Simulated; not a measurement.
# W3N4: rattled cells

This session takes W3N4 and sets out to see what random moves of the atoms cost.

Program: an electronic-structure code. Level of theory: DFT PBE, scalar-relativistic, plane waves, PAW. These are calculated values, not measurements.

3 further runs of the same task are left out: 3 set aside as unsound or not needed. Runs told in other sessions of the task aren't counted.

## (1) The starting structure

Symmetry: Pm-3m, No. 221, cubic system. The conventional cell has a = 4.216 Å, b = 4.216 Å, c = 4.216 Å, α = 90.00°, β = 90.00°, γ = 90.00°. Around W (site symmetry 4/mmm) lie 6 N at 2.11 Å. N (site symmetry m-3m) is surrounded by 6 W at 2.11 Å. Around N (site symmetry 4/mmm) lie 4 W at 2.11 Å.

Structure file:

```xyz
7
Lattice="4.2161 0.0000 0.0000 0.0000 4.2161 0.0000 0.0000 0.0000 4.2161" Properties=species:S:1:pos:R:3 pbc="T T T"
W     2.1081    2.1081    0.0000
W     0.0000    2.1081    2.1081
W     2.1081    0.0000    2.1081
N     2.1081    2.1081    2.1081
N     2.1081    0.0000    0.0000
N     0.0000    2.1081    0.0000
N     0.0000    0.0000    2.1081
```

This cell was relaxed beforehand with the same method: volume 10.71 Å³/atom, gap on the mesh none (metal).

## (2) The reference cell

Reference values: F = -32690.8441 eV; pressure -0.17 GPa; largest force 0.000 eV/Å; gap on the mesh none (metal). It was computed beforehand with the settings of the runs below.

## (3) The scan: rattled cells

All atoms are moved at random with no net shift, in some cells together with a random strain.

## (4) rms move = 0.197 Å

File input.yaml:

```yaml
crystal:
  lattice:
    - [4.1765005903, -0.0589078282, 0.1550330125]
    - [-0.0589078282, 3.7858920292, 0.1529503749]
    - [0.1550330125, 0.1529503749, 4.2154707105]
  atoms:
    - { symbol: W, position: [0.4677468188, 0.4753641187, -0.0057370267] }
    - { symbol: W, position: [0.0253055469, 0.5471460716, 0.4911950793] }
    - { symbol: W, position: [0.457443697, -0.027461996, 0.4823129607] }
    - { symbol: "N", position: [0.5216706379, 0.5204350219, 0.5369843667] }
    - { symbol: "N", position: [0.4934503368, 0.0124819337, 0.029767796] }
    - { symbol: "N", position: [-0.005385846, 0.5163854638, -0.0163141344] }
    - { symbol: "N", position: [0.0397688087, -0.0443506137, 0.4817909583] }
basis:
  ecutwfc: 420
kpoints:
  mp_grid: { grid: [10, 10, 10] }
hamiltonian:
  xc: pbe
scf:
  occupations: { method: gaussian, width: 0.15 }
output:
  forces: true
  stress: true
  eigenvalues: true
```

Launch:

```bash
dft run input.yaml --threads 2 --pin off --max-ram 5120MiB --backend cpu --events-out ev --progress --plain --runs-dir out
```

Output:

```text
Warning: RAYON_NUM_THREADS=2 ignored (pool sized by the plan → 2); use --threads N
Engine: dft, x86_64-unknown-linux-gnu
Pseudopotentials: kind: paw
Pseudopotential: W, paw, valence charge 14, recommended cutoff 420 eV (normal), W.paw
Pseudopotential: N, paw, valence charge 5, recommended cutoff 420 eV (normal), N.paw
Functional definition: PBE
  parameter kappa = 0.804
  parameter beta = 0.06672455060314922
  exchange = pbe_x(kappa = kappa, mu = beta*pi^2/3)
  correlation = pbe_c(beta = beta)
Crystal: 7 atoms, lattice volume = 66.448 Å³
Basis set: ecut = 420 eV, 1297 PW (Γ), exchange–correlation on 60×54×60 points (8 copies of the dense FFT grid, shifted against one another)
Bands: 38, of which v1, the nominal top of the filled ones, is band 31 counted from 1 (30 counted from 0)
Symmetry: 1 space group operations
Space group: P1 (ITA 1), of the structure as read, at distance tolerance 4.1e-5 Å
k-points: 504 of 1000 (time reversal used)
Non-local potential: W, projectors of the file, l = 0: 3, l = 1: 2, l = 2: 2, l = 3: 1
Non-local potential: N, projectors of the file, l = 0: 2, l = 1: 2, l = 2: 1
PAW form: soft (Blöchl's): semilocal exchange-correlation on the pseudo side does not see the compensation charge
PAW one-centre angular grid: W, 590 points (default); XC on 64 Gauss nodes
PAW one-centre angular grid: N, 110 points (default); XC on 64 Gauss nodes
Initial density: superposition of atomic densities (neutral atoms: chi_scale 0, normalization atom), corrected by the library's trained network
Initial wavefunctions: pseudopotential atomic-orbital guess
Functional: x = pbe(κ = 0.804, μ = 0.2195149727645171), c = pbe(β = 0.06672455060314922)
SCF iter   1: F=—  HF=-32682.063434 eV  |F-HF|=—  |Δ(HF+E_count)|=         —  Δρ=1.73e-2  dr2=1.43e-1  ethr=1.77e-3  ⟨swp⟩=7.0  Hψ=82642  notcnv=0
preconditioner: auto → LDOS  [metal: Δε(μ)=0.002 eV  Ē_g=10.516 eV  σ=0.150 eV  W_gap=0.01  n_scr=24 (ndim 8)  ℏωp=28.1 eV  f_vac=0.013  D(μ)=2.67/eV (n_scr^D=24)  β→1.0]
SCF iter   2: F=—  HF=-32682.053365 eV  |F-HF|=—  |Δ(HF+E_count)|=   1.01e-2  Δρ=1.06e-2  dr2=7.32e-2  ethr=2.30e-4  ⟨swp⟩=2.8  Hψ=44634  notcnv=0  defer=610
SCF iter   3: F=—  HF=-32682.031987 eV  |F-HF|=—  |Δ(HF+E_count)|=   2.14e-2  Δρ=1.85e-3  dr2=2.33e-3  ethr=1.18e-4  ⟨swp⟩=2.0  Hψ=29106  notcnv=0  defer=610
SCF iter   4: F=—  HF=-32682.031581 eV  |F-HF|=—  |Δ(HF+E_count)|=   4.06e-4  Δρ=4.19e-4  dr2=1.42e-4  ethr=3.76e-6  ⟨swp⟩=2.0  Hψ=27655  notcnv=0  defer=610
SCF iter   5: F=—  HF=-32682.031571 eV  |F-HF|=—  |Δ(HF+E_count)|=   1.03e-5  Δρ=1.31e-4  dr2=1.74e-5  ethr=2.29e-7  ⟨swp⟩=2.2  Hψ=29396  notcnv=0  defer=610
SCF iter   6: F=—  HF=-32682.031645 eV  |F-HF|=—  |Δ(HF+E_count)|=   7.42e-5  Δρ=4.63e-5  dr2=1.84e-6  ethr=2.81e-8  ⟨swp⟩=2.0  Hψ=32168  notcnv=0  defer=232
SCF iter   7: F=—  HF=-32682.031645 eV  |F-HF|=—  |Δ(HF+E_count)|=   2.08e-7  Δρ=1.36e-5  dr2=1.25e-7  ethr=2.97e-9  ⟨swp⟩=2.1  Hψ=29707  notcnv=0  defer=224
SCF iter   8: F=-32682.031645 eV  HF=-32682.031645 eV  |F-HF|=4.49e-9  |Δ(HF+E_count)|=   3.67e-9  Δρ=3.96e-6  dr2=9.58e-9  ethr=1.61e-10  ⟨swp⟩=11.0  Hψ=82611  notcnv=0
SCF 1 converged in 8 iterations: F = -32682.031645 eV  dr2 = 9.58e-9
SCF converged after 8 iterations
Free energy (F): -32682.031645 eV
Harris-Foulkes:  -32682.031645 eV  (|F-HF|=4.49e-9)
Internal energy: -32682.001455 eV  (E = F + TS)
E sigma→0 (E₀):  -32682.016550 eV
Entropy (-TS):   -0.030190 eV (-4.313 meV/atom)
Fermi energy:    21.624438 eV
--- Per-component energies (eV) ---
  E_band       = -147.324218
  E_kinetic    = 1944.839268
  E_local      = -2992.301849  (includes V_loc(G=0)·N_el)
  E_nonlocal   = 195.963180
  E_hartree    = 1104.204535
  E_xc         = -1057.233185
  E_vxc        = -1043.053494  (∫ρ·V_xc dr)
  E_paw        = -26205.335231  (= ΣΔE_a)
  E_vpaw       = -461.180237  (= ΣTr[D̂ρ^β])
  E_aug_tail   = 0.000236  (compensation charges beyond the density's cutoff)
  E_ewald      = -5672.138409
  E_smearing   = -0.030190  (= −TS)
  E_closure    = -0.000000  (closes the sum)
  Σ components = -32682.031645   (vs F -32682.031645, Δ=0.00e0)
--- Forces (eV/Å), atoms counted from 1 ---
  atom   1  W     -0.16344232     5.23607691     3.75321239
  atom   2  W     -2.29697990   -23.44155052    -1.27919796
  atom   3  W      8.43082807    11.79329242     1.64430764
  atom   4  N      3.24334692    -8.71922694    -1.71807084
  atom   5  N      1.24470208    -5.35565279    -3.59332631
  atom   6  N     -1.01820790    -0.61073968     1.07799560
  atom   7  N     -9.44020311    21.09785075     0.11515212
  max |Σ_I F_I| component: 7.26e-5 eV/Å
--- Stress (GPa, compression-positive) ---
       82.320733       1.543386      -4.623386
        1.543387     217.024966     -16.631252
       -4.623387     -16.631251      47.489406
  P = ⅓ Tr σ = 115.6117 GPa (1156.117 kbar)
--- Band table (eV; the first three rows and the last of 504) ---
  k-point 0: bands = ["-53.7599", "-53.6518", "-53.4569", "-19.7365", "-18.9533", "-18.6443", "-18.4976", "-18.1174", "-18.0365", "-17.8051", "-17.7637", "-17.4877", "1.5535", "3.3523", "4.1022", "5.4202", "13.1436", "13.6230", "13.9558", "14.5313", "14.8993", "15.6917", "16.6751", "16.7476", "16.8985", "17.4813", "17.8369", "18.1702", "18.7120", "19.1316", "19.8878", "21.5093", "21.8578", "22.1025", "22.5627", "22.8260", "23.9056", "24.4364"]
  k-point 1: bands = ["-53.7572", "-53.6543", "-53.4572", "-19.7344", "-18.9313", "-18.6409", "-18.4886", "-18.1289", "-18.0430", "-17.8123", "-17.7817", "-17.4919", "1.6267", "3.3958", "4.1245", "5.4800", "13.1216", "13.6191", "13.8409", "14.4806", "14.7948", "15.6148", "16.5076", "16.6104", "16.7766", "17.3240", "17.6704", "18.2788", "18.8075", "19.1048", "19.7961", "21.5271", "21.7808", "22.1295", "22.6947", "23.3309", "24.0331", "24.6297"]
  k-point 2: bands = ["-53.7495", "-53.6613", "-53.4579", "-19.7289", "-18.8675", "-18.6311", "-18.4628", "-18.1630", "-18.0612", "-17.8707", "-17.7951", "-17.5015", "1.8259", "3.5056", "4.1912", "5.6458", "12.9661", "13.5490", "13.6520", "14.3056", "14.5397", "15.3411", "16.0540", "16.2819", "16.5828", "16.7670", "17.7429", "18.4325", "18.9623", "19.1631", "19.7533", "21.4306", "21.7330", "22.3625", "22.9898", "23.7686", "24.2806", "24.6153"]
  k-point 503: bands = ["-53.7060", "-53.6732", "-53.4886", "-19.8933", "-19.3407", "-18.8045", "-18.3163", "-18.0392", "-17.9463", "-17.7618", "-17.6364", "-17.4725", "4.6257", "6.2349", "6.5117", "7.1183", "10.1033", "10.3004", "10.5678", "11.3249", "12.0921", "12.6478", "12.9425", "13.3493", "13.7406", "14.4840", "16.5470", "19.2958", "21.7268", "22.4057", "23.0375", "23.3540", "24.0244", "24.2521", "24.9306", "25.3002", "25.9075", "26.1244"]
```

Run time: 1.7 min. Hardware: 2 threads of Intel Xeon at 2.50GHz (Skylake/Cascade Lake), shared host; peak memory 1.1 GiB.

## (5) At rms move = 0.049 Å

File input.yaml:

```yaml
crystal:
  lattice:
    - [4.1551322233, 0.0029890629, -0.026043821]
    - [0.0029890629, 4.2116396425, 0.0069396682]
    - [-0.026043821, 0.0069396682, 4.2087242081]
  atoms:
    - { symbol: W, position: [0.5056472328, 0.5057714103, -0.0105678255] }
    - { symbol: W, position: [0.0140796875, 0.4919022442, 0.4942435621] }
    - { symbol: W, position: [0.4945146739, 0.0060712587, 0.5017028036] }
    - { symbol: "N", position: [0.501965602, 0.4944744253, 0.507826975] }
    - { symbol: "N", position: [0.4914036328, -0.0037549453, 0.0048184292] }
    - { symbol: "N", position: [0.0004945314, 0.498153057, -0.0049093852] }
    - { symbol: "N", position: [-0.0081053603, 0.0073825499, 0.5068854408] }
basis:
  ecutwfc: 420
kpoints:
  mp_grid: { grid: [10, 10, 10] }
hamiltonian:
  xc: pbe
scf:
  occupations: { method: gaussian, width: 0.15 }
output:
  forces: true
  stress: true
  eigenvalues: true
```

Launch:

```bash
dft run input.yaml --threads 2 --pin off --max-ram 5120MiB --backend cpu --events-out ev --progress --plain --runs-dir out
```

Output:

```text
Warning: RAYON_NUM_THREADS=2 ignored (pool sized by the plan → 2); use --threads N
[... 9 set-up lines as earlier in the session ...]
Crystal: 7 atoms, lattice volume = 73.649 Å³
Basis set: ecut = 420 eV, 1393 PW (Γ), exchange–correlation on 60×60×60 points (8 copies of the dense FFT grid, shifted against one another)
Bands: 38, of which v1, the nominal top of the filled ones, is band 31 counted from 1 (30 counted from 0)
[... 1 set-up line as earlier in the session ...]
Space group: P1 (ITA 1), of the structure as read, at distance tolerance 4.2e-5 Å
k-points: 504 of 1000 (time reversal used)
[... 8 set-up lines as earlier in the session ...]
SCF iter   1: F=—  HF=-32690.753642 eV  |F-HF|=—  |Δ(HF+E_count)|=         —  Δρ=6.75e-3  dr2=2.53e-2  ethr=1.77e-3  ⟨swp⟩=6.3  Hψ=79358  notcnv=0
preconditioner: auto → LDOS  [metal: Δε(μ)=0.005 eV  Ē_g=9.303 eV  σ=0.150 eV  W_gap=0.02  n_scr=26 (ndim 8)  ℏωp=26.7 eV  f_vac=0.017  D(μ)=2.79/eV (n_scr^D=26)  β→1.0]
SCF iter   2: F=—  HF=-32690.750647 eV  |F-HF|=—  |Δ(HF+E_count)|=   3.00e-3  Δρ=2.28e-3  dr2=2.67e-3  ethr=4.08e-5  ⟨swp⟩=3.0  Hψ=43332  notcnv=0
SCF iter   3: F=—  HF=-32690.749750 eV  |F-HF|=—  |Δ(HF+E_count)|=   8.96e-4  Δρ=5.64e-4  dr2=2.99e-4  ethr=4.31e-6  ⟨swp⟩=2.0  Hψ=34335  notcnv=0
SCF iter   4: F=—  HF=-32690.749674 eV  |F-HF|=—  |Δ(HF+E_count)|=   7.68e-5  Δρ=1.50e-4  dr2=2.34e-5  ethr=4.83e-7  ⟨swp⟩=2.0  Hψ=32792  notcnv=0
SCF iter   5: F=—  HF=-32690.750092 eV  |F-HF|=—  |Δ(HF+E_count)|=   4.18e-4  Δρ=3.81e-5  dr2=7.23e-7  ethr=3.77e-8  ⟨swp⟩=2.7  Hψ=35136  notcnv=0
SCF iter   6: F=-32690.750092 eV  HF=-32690.750092 eV  |F-HF|=2.98e-8  |Δ(HF+E_count)|=   9.48e-8  Δρ=1.20e-5  dr2=8.77e-8  ethr=1.61e-10  ⟨swp⟩=11.2  Hψ=92304  notcnv=0
SCF 1 converged in 6 iterations: F = -32690.750092 eV  dr2 = 8.77e-8
SCF converged after 6 iterations
Free energy (F): -32690.750092 eV
Harris-Foulkes:  -32690.750092 eV  (|F-HF|=2.98e-8)
Internal energy: -32690.718223 eV  (E = F + TS)
E sigma→0 (E₀):  -32690.734157 eV
Entropy (-TS):   -0.031869 eV (-4.553 meV/atom)
Fermi energy:    19.156823 eV
--- Per-component energies (eV) ---
  E_band       = -275.077394
  E_kinetic    = 1883.587169
  E_local      = -2946.282491  (includes V_loc(G=0)·N_el)
  E_nonlocal   = 181.968031
  E_hartree    = 1040.491069
  E_xc         = -1042.810810
  E_vxc        = -1024.265268  (∫ρ·V_xc dr)
  E_paw        = -26196.228740  (= ΣΔE_a)
  E_vpaw       = -451.063493  (= ΣTr[D̂ρ^β])
  E_aug_tail   = 0.000281  (compensation charges beyond the density's cutoff)
  E_ewald      = -5611.442732
  E_smearing   = -0.031869  (= −TS)
  E_closure    = -0.000000  (closes the sum)
  Σ components = -32690.750092   (vs F -32690.750092, Δ=0.00e0)
--- Forces (eV/Å), atoms counted from 1 ---
  atom   1  W     -0.46009498    -0.14888041     0.50165048
  atom   2  W     -0.00497173     0.27991981    -0.04946869
  atom   3  W     -0.45475471    -0.28385912     0.21907636
  atom   4  N      1.03200492     0.65441205    -0.85031122
  atom   5  N      0.27761388     0.15969799     0.18746337
  atom   6  N     -0.15906524     0.08135332     0.27420319
  atom   7  N     -0.23072456    -0.74262251    -0.28264511
  max |Σ_I F_I| component: 3.16e-5 eV/Å
--- Stress (GPa, compression-positive) ---
       14.537413       0.367412       1.106764
        0.367412       3.241568      -0.102264
        1.106764      -0.102264       4.718874
  P = ⅓ Tr σ = 7.4993 GPa (74.993 kbar)
--- Band table (eV; the first three rows and the last of 504) ---
  k-point 0: bands = ["-56.4802", "-56.4150", "-56.3874", "-21.1716", "-21.1359", "-21.1169", "-20.6478", "-20.6331", "-20.6164", "-20.5224", "-20.5070", "-20.4965", "-0.3288", "1.9591", "2.9593", "3.0850", "12.5909", "12.6496", "12.6904", "13.6671", "13.6934", "13.7692", "14.9256", "15.0639", "15.1056", "15.7677", "15.8215", "15.8956", "17.0095", "17.0617", "17.1776", "18.4153", "18.4708", "18.5873", "18.9851", "19.1159", "20.7152", "21.8550"]
  k-point 1: bands = ["-56.4787", "-56.4165", "-56.3875", "-21.1627", "-21.1272", "-21.1097", "-20.6515", "-20.6363", "-20.6187", "-20.5356", "-20.5119", "-20.5016", "-0.2545", "2.0188", "2.9782", "3.1433", "12.3355", "12.5808", "12.6362", "13.5183", "13.5624", "13.7458", "14.5259", "15.2163", "15.2621", "15.3634", "15.8888", "15.9737", "16.6764", "16.8166", "16.9272", "18.3553", "18.8081", "18.9029", "19.0999", "19.7601", "20.9974", "21.7894"]
  k-point 2: bands = ["-56.4741", "-56.4209", "-56.3877", "-21.1388", "-21.1021", "-21.0888", "-20.6630", "-20.6465", "-20.6250", "-20.5761", "-20.5223", "-20.5123", "-0.0509", "2.1803", "3.0010", "3.3341", "11.6593", "12.4368", "12.4981", "13.1717", "13.3095", "13.5887", "13.8079", "14.2651", "15.4446", "15.4964", "16.2029", "16.3660", "16.4136", "16.4346", "16.5679", "18.1643", "19.1296", "19.5538", "19.5733", "20.8532", "21.3563", "21.5735"]
  k-point 503: bands = ["-56.4504", "-56.4279", "-56.4039", "-21.5482", "-20.9999", "-20.9721", "-20.9484", "-20.6663", "-20.6238", "-20.4189", "-20.4087", "-20.3813", "2.4865", "4.5421", "4.5586", "4.6247", "8.3846", "8.4359", "8.4450", "10.6948", "11.3844", "11.4576", "11.4980", "11.5861", "11.6201", "11.7081", "16.2927", "16.5588", "20.2029", "20.2978", "20.4190", "20.8071", "20.8595", "21.0247", "21.6853", "21.8991", "22.0934", "24.4814"]
```

Wall time 100 s (2 threads of Intel Xeon at 2.50GHz (Skylake/Cascade Lake), shared host); peak memory 1.1 GiB.

[end of part 1 of 2]
